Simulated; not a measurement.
# FeB2W2: one candidate structure, part 3 of 3

Aim: relax FeB2W2 from this start, structure listed in a database for this formula (Immm, No. 71), and see where it ends.

DFT PBE, scalar-relativistic, plane waves, PAW.

## 5. Variant: ecutrho_ratio 6, hubbard.sites [{species: Fe, l: d, u_eff: 4.0}], hubbard.double_counting fll

input.yaml reads:

```yaml
crystal:
  lattice:
    - [-1.5831343072, 2.2924865866, 3.5695907007]
    - [1.5831343072, -2.2924865866, 3.5695907007]
    - [1.5831343072, 2.2924865866, -3.5695907007]
  atoms:
    - { symbol: Fe, position: [0.0, 0.0, 0.0] }
    - { symbol: B, position: [0.7052599239, 0.5, 0.2052599239] }
    - { symbol: B, position: [0.2947400761, 0.5, 0.7947400761] }
    - { symbol: W, position: [0.7028301056, 0.2028301056, 0.5] }
    - { symbol: W, position: [0.2971698944, 0.7971698944, 0.5] }
basis:
  ecutwfc: 420
  ecutrho_ratio: 6
kpoints:
  mp_grid: { grid: [14, 14, 14] }
hamiltonian:
  xc: pbe
  hubbard: { sites: [{ species: Fe, l: d, u_eff: 4.0 }], double_counting: fll }
scf:
  occupations: { method: gaussian, width: 0.1 }
output:
  forces: true
  eigenvalues: true
  stress: true
```

Run with:

```sh
$ dft run input.yaml --threads 1 --pin off --max-ram 2560MiB --backend cpu --events-out ev --progress --plain --runs-dir out
```

What it wrote, cut to the lines that bear on the results:

```text
Warning: RAYON_NUM_THREADS=1 ignored (pool sized by the plan → 1); use --threads N
Fe: projections on atomic orbitals take those of the free atom [Ne] 3s2 3p6 3d6 4s2, of charge +0.00 (hamiltonian.pseudopotentials.projection_atoms); the dataset's partial waves leave at most 1.1e-6 of an orbital's norm unspanned inside its sphere
[...]
  atom   2  B      0.00000000     0.00884248     0.00000000
  atom   3  B      0.00000000    -0.00884248     0.00000000
  atom   4  W      0.00000000     0.00000000    -0.00471904
  atom   5  W      0.00000000     0.00000000     0.00471904
[...]
--- Stress (GPa, compression-positive) ---
       -0.191220       0.000000       0.000000
        0.000000      -0.818912       0.000000
        0.000000       0.000000      -0.824891
  P = ⅓ Tr σ = -0.6117 GPa (-6.117 kbar)
--- Band table (eV; the first three rows and the last of 428) ---
[...]
Occupation matrices written to <dir>
```

Wall time 70 s (1 thread of Arm Neoverse V2, shared host); peak memory 1.3 GiB.

```
    run     ending                                                     energy change  pressure (GPa)  gap (eV)  force (eV/Å)  cycles     time
 step 4  converged                                                                 0             0.0      0.00          0.00       -  3.3 min
variant  converged  +839.4 meV/atom (Hubbard term changed: no physical gain or loss)            -0.6      0.00          0.01      12     70 s
```

Changing the numerical grids, Hubbard U and double counting of the Hubbard term moves the energy by +839.4 meV/atom, and the pressure goes from 0.0 to -0.6 GPa. The U term adds an energy of its own, so the shift says nothing about which run is better.

## 6. Results

The summary covers parts 1 to 3. Changes of volume or cell count from the first structure of part 1.

Formation energies count from the elements, computed with the same settings in runs not shown here.

```
                          quantity                                                                      value
               cell (conventional)  a = 3.166 Å, b = 4.585 Å, c = 7.139 Å, α = 90.00°, β = 90.00°, γ = 90.00°
                       space group                                                              Immm (No. 71)
                            volume                                                              10.36 Å³/atom
                   gap on the mesh                                                               none (metal)
formation energy from the elements                                                             -0.434 eV/atom
```

The space group stayed Immm, and from the first guess the volume went from 10.21 to 10.36 Å³/atom. With -0.43 eV/atom it lies under the elements, which doesn't yet make it stable against other compounds of them. Spin-orbit coupling is left out for W. A spin-polarised run here lost its starting moments, which speaks against magnetism, though one start doesn't rule it out.
